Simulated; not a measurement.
# SrP2: from a guess to a relaxed structure, part 2 of 3

Where does this trial cell of SrP2 go when cell and atoms are let free?

DFT PBE, scalar-relativistic, plane waves, PAW. Earlier steps stand in the parts before.

## (3) A loose first relaxation

input.yaml reads:

```yaml
crystal:
  lattice:
    - [4.04163036, 0.0, 0.0]
    - [-2.02081518, 3.50015468, 0.0]
    - [0.0, 0.0, 18.0]
  atoms:
    - { symbol: Sr, position: [0.0, 0.0, 0.5] }
    - { symbol: P, position: [0.66666667, 0.33333333, 0.4096874] }
    - { symbol: P, position: [0.33333333, 0.66666667, 0.5903126] }
  periodic: [true, true, false]
basis:
  ecutwfc: 420
kpoints:
  mp_grid: { grid: [6, 6, 1] }
hamiltonian:
  xc: pbe
scf:
  occupations: { method: gaussian, width: 0.1 }
  lower_state_search: "off"
output:
  forces: true
  stress: true
  eigenvalues: true
relax:
  adjacent_minimum: "off"
  f_tol: 0.04
  max_steps: 70
  cell: { stress_2d_tol: 0.16 }
```

The run is started by

```console
dft run input.yaml --threads 1 --pin off --max-ram 2560MiB --backend cpu --events-out ev --progress --plain --runs-dir out
```

The program printed:

```text
Warning: crystal.periodic: the lattice vector that does not repeat stood 0.000° off the slab's normal, 18.000 Å along it as the deck builds it. The run solves the slab on a vector along the normal, 30.303 Å long, with every atom where it was (on the deck's vector they left 14.75 Å outside them, and the widest stretch free of ions among them is 1.63 Å). A fractional position that the run reports is one of the run's cell, which starts as this one, and not of the deck's: it goes into a deck with that cell's vectors. The slab on that cell runs as it stands in a deck that lists each atom with its symbol and moment, types crystal.periodic and leaves out crystal.checkpoint, crystal.saddle_side, crystal.structure_sha256, crystal.space_group, crystal.setting, crystal.reduce_to_primitive, crystal.supercell, crystal.defects and each atom's wyckoff. Where those keys changed the vectors of the plane, lay the indices of each lattice_plane and lattice_line anew on these rows. Along the normal they count this vector already. An outside_sphere can name other atoms there (type this run's as sites). In the order of the run's atom list the slab is: crystal.lattice: [[4.04163036, 0.0, 0.0], [-2.02081518, 3.50015468, 0.0], [0.0, -0.0, 30.3025072]]; position: [0.0, 0.0, 0.2970051270213047]; position: [0.6666666699999999, 0.33333333, 0.24335851655205615]; position: [0.33333333, 0.66666667, 0.35065173749055323];
Warning: the atoms were moved onto the symmetric positions of the space group found under crystal.symmetry.tolerance 1.0e-5 (fractional; no operation is sought that the atoms, as they stand in a round, miss by more than twice it, and no atom is moved by as much as it), and the run uses the moved positions. Before a round's move an operation carried an atom to 4.04e-8 Å from where it should land, the largest such distance. Atom 1 (counting from 0) moved farthest, by 2.33e-8 Å; the longest move in fractions of the cell, of whichever atom, is 4.7e-4 of the tolerance, in 1 round. To run the atoms as typed, lower crystal.symmetry.tolerance until the operations that they miss are no longer found, or set crystal.symmetry.detect: false (a key that needs symmetry detection or time reversal refuses this as the deck is read). The cell that the run holds for the slab and the positions used, fractions of it, in the order of the run's atom list, to be typed as slab_cell_height_set says: crystal.lattice: [[4.041630426703329, 0.0, 0.0], [-2.0208152133516646, 3.500154622233224, 0.0], [0.0, 0.0, 30.3025072]]; position: [0.0, 0.0, 0.2970051270213047]; position: [0.6666666666666666, 0.3333333333333333, 0.24335851655205615]; position: [0.33333333333333326, 0.6666666666666666, 0.35065173749055323]; The lattice was moved too: crystal.lattice misses the space group found at crystal.symmetry.tolerance 1.0e-5 in a digit that the deck types, which is why this is a warning: making the lattice exact moves one of its numbers by a whole unit of that number's last typed decimal, or more. The operation that it misses by the most changes a squared length by the fraction 5.72e-8. The run uses the lattice that is a stretch of the typed one, with no rotation, onto the one that keeps every operation to a double's rounding (on a very oblique basis the stretch itself rounds by more); the deck's lattice vector that moved farthest moved by 6.67e-8 Å. To run the lattice as typed, set crystal.symmetry.tolerance under 5.71e-8, the least fraction by which an operation that the lattice misses changes a squared length (the same key also sets how far an atom may lie from its image, so lowering it can lose operations that the atoms keep only within it), or set crystal.symmetry.detect: false, as for the atoms. crystal.lattice made exact, in Å and degrees: [[4.041630426703329, 0.0, 0.0], [-2.0208152133516646, 3.500154622233224, 0.0], [0.0, 0.0, 30.3025072]]. It is of the cell that the run set for the slab: pasted over the deck's crystal.lattice together with the atoms' positions on it (this notice's atoms.positions_frac where the atoms moved, else slab_cell_height_set's deck.positions_frac) it runs the same cell (given as lengths and angles, that cell in the form's own orientation, a rigid turn of the misfit's size from the one run here, for which a checkpoint.post_process_only pass over this run's state can be refused: where this run relaxes nothing, give such a pass this deck's own crystal.lattice, as typed; behind a relaxation, as crystal.lattice, the state's own cell, identity.cell in its checkpoint.json), and a matrix so pasted ends this notice, except on a very skew basis of the lattice, where the rounding of the pasted numbers themselves can read as a misfit: the cell is then moved again, and that move is told again. The lattice as run is in this notice's lattice.as_run_ang field (Run.prep()["deck_notices"] in Python, the deck_notice line of an events file, deck_notices of dft run --dry-run=json, or deck_notices in record.json in the deck's checkpoint.write directory).
Warning: RAYON_NUM_THREADS=1 ignored (pool sized by the plan → 1); use --threads N
crystal.periodic: the lattice vector that does not repeat stood 0.000° off the slab's normal, 18.000 Å along it as the deck builds it. The run solves the slab on a vector along the normal, 30.303 Å long, with every atom where it was (on the deck's vector they left 14.75 Å outside them, and the widest stretch free of ions among them is 1.63 Å). A fractional position that the run reports is one of the run's cell, which starts as this one, and not of the deck's: it goes into a deck with that cell's vectors. The slab on that cell runs as it stands in a deck that lists each atom with its symbol and moment, types crystal.periodic and leaves out crystal.checkpoint, crystal.saddle_side, crystal.structure_sha256, crystal.space_group, crystal.setting, crystal.reduce_to_primitive, crystal.supercell, crystal.defects and each atom's wyckoff. Where those keys changed the vectors of the plane, lay the indices of each lattice_plane and lattice_line anew on these rows. Along the normal they count this vector already. An outside_sphere can name other atoms there (type this run's as sites). In the order of the run's atom list the slab is: crystal.lattice: [[4.04163036, 0.0, 0.0], [-2.02081518, 3.50015468, 0.0], [0.0, -0.0, 30.3025072]]; position: [0.0, 0.0, 0.2970051270213047]; position: [0.6666666699999999, 0.33333333, 0.24335851655205615]; position: [0.33333333, 0.66666667, 0.35065173749055323];
Engine: dft, aarch64-unknown-linux-gnu
Pseudopotentials: kind: paw
Pseudopotential: Sr, paw, valence charge 10, recommended cutoff 420 eV (normal), Sr.paw
Pseudopotential: P, paw, valence charge 5, recommended cutoff 420 eV (normal), P.paw
Functional definition: PBE
  parameter kappa = 0.804
  parameter beta = 0.06672455060314922
  exchange = pbe_x(kappa = kappa, mu = beta*pi^2/3)
  correlation = pbe_c(beta = beta)
Crystal: 3 atoms, lattice volume = 428.669 Å³
Basis set: ecut = 420 eV, 8381 PW (Γ), exchange–correlation on 60×60×432 points (8 copies of the dense FFT grid, shifted against one another)
Bands: 14, of which v1, the nominal top of the filled ones, is band 10 counted from 1 (9 counted from 0)
Symmetry: 12 space group operations
Space group: P-3m1 (ITA 164), of the structure as read, at distance tolerance 7.5e-5 Å
k-points: 7 of 36
Non-local potential: Sr, projectors of the file, l = 0: 3, l = 1: 2, l = 2: 2
Non-local potential: P, projectors of the file, l = 0: 2, l = 1: 2, l = 2: 2
PAW form: soft (Blöchl's): semilocal exchange-correlation on the pseudo side does not see the compensation charge
PAW one-centre angular grid: Sr, 110 points (default); XC on 64 Gauss nodes
PAW one-centre angular grid: P, 110 points (default); XC on 64 Gauss nodes
Initial density: superposition of atomic densities (neutral atoms: chi_scale 0, normalization atom), corrected by the library's trained network
Initial wavefunctions: pseudopotential atomic-orbital guess
Functional: x = pbe(κ = 0.804, μ = 0.2195149727645171), c = pbe(β = 0.06672455060314922)
SCF iter   1: F=—  HF=-5052.358648 eV  |F-HF|=—  |Δ(HF+E_count)|=         —  Δρ=1.68e-3  dr2=6.37e-2  ethr=1.77e-3  ⟨swp⟩=17.1  Hψ=1201  notcnv=0
preconditioner: auto → LDOS  [metal: Δε(μ)=0.035 eV  Ē_g=6.060 eV  σ=0.100 eV  W_gap=0.19  n_scr=14 (ndim 8)  ℏωp=6.2 eV  f_vac=0.744  D(μ)=7.85/eV (n_scr^D=34)  β→1.0]
SCF iter   2: F=—  HF=-5052.346560 eV  |F-HF|=—  |Δ(HF+E_count)|=   1.21e-2  Δρ=1.37e-3  dr2=8.97e-3  ethr=3.18e-4  ⟨swp⟩=2.6  Hψ=222  notcnv=0
SCF iter   3: F=—  HF=-5052.346644 eV  |F-HF|=—  |Δ(HF+E_count)|=   8.41e-5  Δρ=4.67e-4  dr2=4.87e-3  ethr=4.48e-5  ⟨swp⟩=2.7  Hψ=178  notcnv=0
SCF iter   4: F=—  HF=-5052.345988 eV  |F-HF|=—  |Δ(HF+E_count)|=   6.56e-4  Δρ=1.99e-4  dr2=8.24e-4  ethr=2.43e-5  ⟨swp⟩=2.4  Hψ=131  notcnv=0
SCF iter   5: F=—  HF=-5052.345915 eV  |F-HF|=—  |Δ(HF+E_count)|=   7.34e-5  Δρ=7.39e-5  dr2=6.40e-5  ethr=4.12e-6  ⟨swp⟩=2.3  Hψ=149  notcnv=0
SCF iter   6: F=—  HF=-5052.345994 eV  |F-HF|=—  |Δ(HF+E_count)|=   7.93e-5  Δρ=2.43e-5  dr2=4.52e-6  ethr=3.20e-7  ⟨swp⟩=3.0  Hψ=171  notcnv=0
SCF iter   7: F=—  HF=-5052.345995 eV  |F-HF|=—  |Δ(HF+E_count)|=   7.12e-7  Δρ=7.71e-6  dr2=7.00e-7  ethr=2.26e-8  ⟨swp⟩=2.7  Hψ=209  notcnv=0
SCF iter   8: F=-5052.345995 eV  HF=-5052.345995 eV  |F-HF|=7.81e-8  |Δ(HF+E_count)|=   7.43e-8  Δρ=2.56e-6  dr2=4.93e-8  ethr=5.00e-10  ⟨swp⟩=10.3  Hψ=782  notcnv=0
SCF 1 converged in 8 iterations: F = -5052.345995 eV  dr2 = 4.93e-8
relax step   1: F+E_penalty+E_count = -5052.34599505 eV  Δ(F+E_penalty+E_count) = +0.000e0 eV  max|allowed force component| = 3.568e-1 eV/Å  Δτ_max = 0.0000 Å  P = +2.996 N/m  Ω = 428.669 Å³  fix = [c, alpha, beta]  reactions: c +0.000 N/m  (8 SCF iters, dr2 threshold 1.00e-7 eV, accepted)
[... from here on, the SCF cycles and remarks between the steps are left out ...]
relax step   2: F+E_penalty+E_count = -5052.46178662 eV  Δ(F+E_penalty+E_count) = -1.158e-1 eV  max|allowed force component| = 2.449e-2 eV/Å  Δτ_max = 0.0567 Å  P = +1.117 N/m  Ω = 451.617 Å³  energy of the carried Pulay correction = -2.204e-4 eV  fix = [c, alpha, beta]  reactions: c +0.000 N/m  (8 SCF iters, dr2 threshold 3.00e-7 eV, accepted)
relax step   3: F+E_penalty+E_count = -5052.51863906 eV  Δ(F+E_penalty+E_count) = -5.685e-2 eV  max|allowed force component| = 2.839e-1 eV/Å  Δτ_max = 0.0411 Å  P = +0.818 N/m  Ω = 474.425 Å³  energy of the carried Pulay correction = -4.283e-4 eV  fix = [c, alpha, beta]  reactions: c +0.000 N/m  (7 SCF iters, dr2 threshold 3.00e-7 eV, accepted)
relax step   4: F+E_penalty+E_count = -5052.70096405 eV  Δ(F+E_penalty+E_count) = -1.823e-1 eV  max|allowed force component| = 4.186e-1 eV/Å  Δτ_max = 0.1600 Å  P = +1.032 N/m  Ω = 506.515 Å³  energy of the carried Pulay correction = -7.039e-4 eV  fix = [c, alpha, beta]  reactions: c +0.000 N/m  (6 SCF iters, dr2 threshold 3.00e-7 eV, accepted)
relax step   5: F+E_penalty+E_count = -5052.95125567 eV  Δ(F+E_penalty+E_count) = -2.503e-1 eV  max|allowed force component| = 5.066e-1 eV/Å  Δτ_max = 0.1947 Å  P = +1.939 N/m  Ω = 528.679 Å³  energy of the carried Pulay correction = -8.835e-4 eV  fix = [c, alpha, beta]  reactions: c +0.000 N/m  (8 SCF iters, dr2 threshold 3.00e-7 eV, accepted)
relax step   6: F+E_penalty+E_count = -5053.21253766 eV  Δ(F+E_penalty+E_count) = -2.613e-1 eV  max|allowed force component| = 3.861e-1 eV/Å  Δτ_max = 0.1986 Å  P = +2.500 N/m  Ω = 545.011 Å³  energy of the carried Pulay correction = -1.011e-3 eV  fix = [c, alpha, beta]  reactions: c +0.000 N/m  (7 SCF iters, dr2 threshold 3.00e-7 eV, accepted)
relax step   7: F+E_penalty+E_count = -5053.44111603 eV  Δ(F+E_penalty+E_count) = -2.286e-1 eV  max|allowed force component| = 2.607e-1 eV/Å  Δτ_max = 0.1964 Å  P = +2.105 N/m  Ω = 570.932 Å³  energy of the carried Pulay correction = -1.204e-3 eV  fix = [c, alpha, beta]  reactions: c +0.000 N/m  (7 SCF iters, dr2 threshold 3.00e-7 eV, accepted)
relax step   8: F+E_penalty+E_count = -5053.70466714 eV  Δ(F+E_penalty+E_count) = -2.636e-1 eV  max|allowed force component| = 4.763e-1 eV/Å  Δτ_max = 0.1970 Å  P = +1.531 N/m  Ω = 602.930 Å³  energy of the carried Pulay correction = -1.430e-3 eV  fix = [c, alpha, beta]  reactions: c +0.000 N/m  (8 SCF iters, dr2 threshold 3.00e-7 eV, accepted)
relax step   9: F+E_penalty+E_count = -5054.11539924 eV  Δ(F+E_penalty+E_count) = -4.107e-1 eV  max|allowed force component| = 9.227e-1 eV/Å  Δτ_max = 0.1949 Å  P = +1.633 N/m  Ω = 622.209 Å³  energy of the carried Pulay correction = -1.560e-3 eV  fix = [c, alpha, beta]  reactions: c +0.000 N/m  (6 SCF iters, dr2 threshold 3.00e-7 eV, accepted)
relax step  10: F+E_penalty+E_count = -5054.35441589 eV  Δ(F+E_penalty+E_count) = -2.390e-1 eV  max|allowed force component| = 1.421e-1 eV/Å  Δτ_max = 0.1948 Å  P = +1.481 N/m  Ω = 633.883 Å³  energy of the carried Pulay correction = -1.636e-3 eV  fix = [c, alpha, beta]  reactions: c +0.000 N/m  (5 SCF iters, dr2 threshold 3.00e-7 eV, accepted)
relax step  11: F+E_penalty+E_count = -5054.40321938 eV  Δ(F+E_penalty+E_count) = -4.880e-2 eV  max|allowed force component| = 5.964e-2 eV/Å  Δτ_max = 0.0529 Å  P = -0.221 N/m  Ω = 664.899 Å³  energy of the carried Pulay correction = -1.831e-3 eV  fix = [c, alpha, beta]  reactions: c -0.000 N/m  (6 SCF iters, dr2 threshold 3.00e-7 eV, accepted)
relax step  12: F+E_penalty+E_count = -5054.40530912 eV  Δ(F+E_penalty+E_count) = -2.090e-3 eV  max|allowed force component| = 4.347e-2 eV/Å  Δτ_max = 0.0123 Å  P = -0.058 N/m  Ω = 661.987 Å³  energy of the carried Pulay correction = -1.813e-3 eV  fix = [c, alpha, beta]  reactions: c -0.000 N/m  (5 SCF iters, dr2 threshold 2.22e-7 eV, accepted)
relax step  13: F+E_penalty+E_count = -5054.40882291 eV  Δ(F+E_penalty+E_count) = -3.514e-3 eV  max|allowed force component| = 6.058e-2 eV/Å  Δτ_max = 0.0365 Å  P = -0.077 N/m  Ω = 662.122 Å³  energy of the carried Pulay correction = -1.814e-3 eV  fix = [c, alpha, beta]  reactions: c -0.000 N/m  (7 SCF iters, dr2 threshold 1.18e-7 eV, accepted)
relax step  14: F+E_penalty+E_count = -5054.38632072 eV  Δ(F+E_penalty+E_count) = +2.250e-2 eV  max|allowed force component| = 1.828e-1 eV/Å  Δτ_max = 0.1295 Å  P = +0.015 N/m  Ω = 661.168 Å³  energy of the carried Pulay correction = -1.808e-3 eV  fix = [c, alpha, beta]  (7 SCF iters, dr2 threshold 2.29e-7 eV, rejected (line search))
relax step  15: F+E_penalty+E_count = -5054.41246498 eV  Δ(F+E_penalty+E_count) = -3.642e-3 eV  max|allowed force component| = 2.723e-2 eV/Å  Δτ_max = 0.0321 Å  P = -0.041 N/m  Ω = 661.018 Å³  energy of the carried Pulay correction = -1.807e-3 eV  fix = [c, alpha, beta]  reactions: c -0.000 N/m  (8 SCF iters, accepted)
relax step  16: F+E_penalty+E_count = -5054.50075029 eV  Δ(F+E_penalty+E_count) = -8.829e-2 eV  max|allowed force component| = 2.602e-2 eV/Å  Δτ_max = 0.0000 Å  P = +0.510 N/m  Ω = 661.018 Å³  fix = [c, alpha, beta]  reactions: c +0.000 N/m  stress off target by 5.10e-1 N/m on what of the cell is left free  SCF on the basis re-selected at this cell (its energy is not comparable with the rows above)  (7 SCF iters)
relax step  17: F+E_penalty+E_count = -5054.50573450 eV  Δ(F+E_penalty+E_count) = -4.984e-3 eV  max|allowed force component| = 3.659e-2 eV/Å  Δτ_max = 0.0167 Å  P = +0.116 N/m  Ω = 669.137 Å³  energy of the carried Pulay correction = -6.040e-5 eV  fix = [c, alpha, beta]  reactions: c +0.000 N/m  (5 SCF iters, dr2 threshold 3.00e-7 eV, accepted)
relax step  18: F+E_penalty+E_count = -5054.50579675 eV  Δ(F+E_penalty+E_count) = -6.225e-5 eV  max|allowed force component| = 3.660e-2 eV/Å  Δτ_max = 0.0000 Å  P = +0.116 N/m  Ω = 669.137 Å³  fix = [c, alpha, beta]  reactions: c +0.000 N/m  stress off target by 1.16e-1 N/m on what of the cell is left free  SCF on the basis re-selected at this cell (its energy is not comparable with the rows above)  (6 SCF iters)
basis re-selected at this cell: Δ(F+E_penalty+E_count) = -6.225e-5 eV, ΔP = +0.000 N/m vs the last step (what re-selecting the basis moved, of the pressure what is left beyond the Pulay correction that the steps carried, after the strain that the cell walked since its last selection, with what the two solves' SCF thresholds leave and, on support functions, any second-order correction that the steps lacked; it is no measure of the basis error at this ecutwfc). This SCF's stress stands 1.16e-1 N/m from its target on what of the cell is left free (relax.cell.stress_2d_tol is 1.60e-1 N/m) and its largest allowed force component is 3.66e-2 eV/Å (relax.f_tol is 4.00e-2 eV/Å): within both
SCF converged after 6 iterations
Free energy (F): -5054.505797 eV
Harris-Foulkes:  -5054.505797 eV  (|F-HF|=6.93e-9)
Internal energy: -5054.486246 eV  (E = F + TS)
E sigma→0 (E₀):  -5054.496021 eV
Entropy (-TS):   -0.019551 eV (-6.517 meV/atom)
Fermi energy:    -4.031276 eV
--- Per-component energies (eV) ---
  E_band       = -306.659380
  E_kinetic    = 380.651963
  E_local      = -12036.972690  (includes V_loc(G=0)·N_el)
  E_nonlocal   = 269.964542
  E_hartree    = 5707.199084
  E_xc         = -292.967154
  E_vxc        = -279.117871  (∫ρ·V_xc dr)
  E_paw        = -3833.228475  (= ΣΔE_a)
  E_vpaw       = -55.583466  (= ΣTr[D̂ρ^β])
  E_aug_tail   = 0.000006  (compensation charges beyond the density's cutoff)
  E_ewald      = 4750.866479
  E_smearing   = -0.019551  (= −TS)
  E_closure    = 0.000000  (closes the sum)
  Σ components = -5054.505797   (vs F -5054.505797, Δ=0.00e0)
--- Forces (eV/Å), atoms counted from 1 ---
  atom   1  Sr    -0.00000000    -0.00000000     0.00000000
  atom   2  P     -0.00000000     0.00000000    -0.03659916
  atom   3  P      0.00000000    -0.00000000     0.03659916
  max |Σ_I F_I| component: 1.06e-30 eV/Å
--- 2D stress c σ (N/m, compression-positive) ---
        0.115824      -0.000000       0.000000
       -0.000000       0.115824      -0.000000
        0.000000      -0.000000       0.000000
  P = ½ c Tr σ = 0.1158 N/m
--- Band table (eV; the first three rows and the last of 7) ---
  k-point 0: bands = ["-39.1691", "-21.3163", "-21.2696", "-21.2696", "-14.8799", "-11.4504", "-7.5035", "-7.5035", "-6.1063", "-3.3004", "-3.0571", "-3.0571", "-1.7843", "-0.3770"]
  k-point 1: bands = ["-39.1686", "-21.3148", "-21.3059", "-21.2752", "-14.6514", "-11.8690", "-7.3609", "-6.8614", "-5.9851", "-3.8588", "-3.4180", "-3.1627", "-1.6389", "-0.3248"]
  k-point 2: bands = ["-39.1675", "-21.3752", "-21.3117", "-21.2864", "-14.0760", "-12.6033", "-7.0373", "-6.3041", "-5.6503", "-4.3359", "-3.6992", "-3.4271", "-1.2045", "-0.6586"]
  k-point 6: bands = ["-39.1668", "-21.3606", "-21.3606", "-21.3095", "-13.2767", "-13.2767", "-7.9839", "-5.3679", "-5.3679", "-4.3395", "-4.3395", "-1.5904", "-0.6608", "0.2577"]
--- Relaxed structure (16 steps of the walk, 15 accepted, 2 SCFs on fresh bases) ---
  F+E_penalty+E_count = -5054.50579675 eV   max|allowed force component| = 3.660e-2 eV/Å   (the final SCF, on the basis selected at the relaxed cell)
  cell:  # Å, volume = 669.1373 Å³
    - [5.049553889010639, 0.0, -1.2749425905695587e-129]
    - [-2.5247769445053194, 4.373041945661721, 3.9591696511793684e-129]
    - [-9.559002915027437e-129, 2.8757526226513375e-128, 30.3025072]
  atoms:
    - { symbol: Sr, position: [2.6230193885592817e-33, 1.2227586443394707e-35, 0.29700512702130477] }
    - { symbol: P, position: [0.6666666666666665, 0.33333333333333337, 0.2919160916522665] }
    - { symbol: P, position: [0.3333333333333333, 0.6666666666666667, 0.3020941623903429] }
```

Wall time 78 s (1 thread of Arm Neoverse V2, shared host); peak memory 0.63 GiB.

Relaxation path:

```csv
step,energy from step 1 (eV/cell),largest force component (eV/Å),area (Å²)
1,0.0000,0.3568,14.146
2,-0.1158,0.0245,14.904
3,-0.1726,0.2839,15.656
4,-0.3550,0.4186,16.715
5,-0.6053,0.5066,17.447
6,-0.8665,0.3861,17.986
7,-1.0951,0.2607,18.841
8,-1.3587,0.4763,19.897
9,-1.7694,0.9227,20.533
10,-2.0084,0.1421,20.918
11,-2.0572,0.0596,21.942
12,-2.0593,0.0435,21.846
13,-2.0628,0.0606,21.850
14,-2.0403,0.1828,21.819
15,-2.0665,0.0272,21.814
16,-2.1548,0.0260,21.814
17,-2.1597,0.0366,22.082
18,-2.1598,0.0366,22.082
```

Step 1 is the start. The plane-wave basis is chosen anew at steps 16, 18, where the geometry repeats and the energy can jump. Not accepted: step 14. The program itself set the box along c to 30.3 Å, to cut off the images.

```csv
,before,after
a (Å),4.042,5.050
b (Å),4.042,5.050
γ (°),120.0,120.0
area (Å²/atom),4.72,7.36
thickness between outermost nuclei (Å),3.25,0.31
shortest distance (Å),2.844,2.919
layer group,p-3m1 (No. 72),p-3m1 (No. 72)
```

(Continued in part 3 of 3.)
